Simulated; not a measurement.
Write the native input for the program that does the following.

- Task: relaxation of cell and atoms
- Functional: PBEsol
- Potentials or basis: built-in PAW
- Cutoff: 420 eV (not typed: the program's choice for these potentials)
- k mesh: 8 × 8 × 4
- Occupations: fermi-dirac, width 0.05 eV
- Spin: no spin polarisation
- Target pressure: 5 GPa
- Target pressure (GPa): 5

Crystal: Ca2H3Br.

```
Br Ca H
1.0
     3.90294    0.00000    0.00000
    -1.95147    3.38005    0.00000
     0.00000    0.00000    6.85353
Br Ca H
1 2 3
Cartesian
  0.0000 0.0000 3.4268
  0.0000 2.2534 5.5804
  1.9515 1.1267 1.2731
  0.0000 0.0000 0.0000
  0.0000 2.2534 1.0248
  1.9515 1.1267 5.8288
```

The cell comes from a database or a generator and needn't be the stable form of this composition.

One way to write it, as run:

input.yaml

```yaml
crystal:
  lattice:
    - [3.9029399857, 0.0, 0.0]
    - [-1.9514699929, 3.3800451771, 0.0]
    - [0.0, 0.0, 6.85353359]
  atoms:
    - { symbol: Br, position: [0.0, 0.0, 0.5] }
    - { symbol: Ca, position: [0.3333333333, 0.6666666667, 0.81424392] }
    - { symbol: Ca, position: [0.6666666667, 0.3333333333, 0.18575608] }
    - { symbol: H, position: [0.0, 0.0, 0.0] }
    - { symbol: H, position: [0.3333333333, 0.6666666667, 0.14952417] }
    - { symbol: H, position: [0.6666666667, 0.3333333333, 0.85047583] }
hamiltonian:
  xc: pbesol
  pseudopotentials: { kind: paw }
kpoints:
  mp_grid: { grid: [8, 8, 4] }
scf:
  occupations: { method: fermi_dirac, width: 0.05 }
output:
  forces: true
  stress: true
  eigenvalues: true
relax:
  f_tol: 0.01
  max_steps: 40
  cell: { stress_tol: 0.05, p_target: 5.0 }
```

Potentials or basis: built-in PAW.

The run is started by

```sh
$ dft run input.yaml --threads 2 --pin off --max-ram 5632MiB --backend cpu --events-out ev --progress --plain --runs-dir out
```

It gave:

* Relaxed volume: 13.18 Å³/atom
* Relaxed cell: a = 3.747 Å, b = 3.747 Å, c = 6.503 Å, α = 90.00°, β = 90.00°, γ = 120.00°
* Space group after relaxing (to 0.05 Å): P-3m1 (No. 164)
* Energy change on relaxing (the enthalpy is what falls): +14.1 meV/atom
* Ionic steps: 6
* Pressure after relaxing: 5.0 GPa
* Largest force after relaxing: 0.003 eV/Å
* Band gap on the k mesh: 1.21 eV, indirect (least direct gap 1.74 eV)

Caveat: the plane-wave basis is chosen anew once the cell has moved, so the energies of steps on either side of that aren't comparable; the PAW data sets come from PBE, with cores solved anew for the run's functional, which leaves a small shift of forces and pressure.

Wall time 16 s on 2 threads of Arm Neoverse V1 (shared host), peak memory 0.38 GiB.
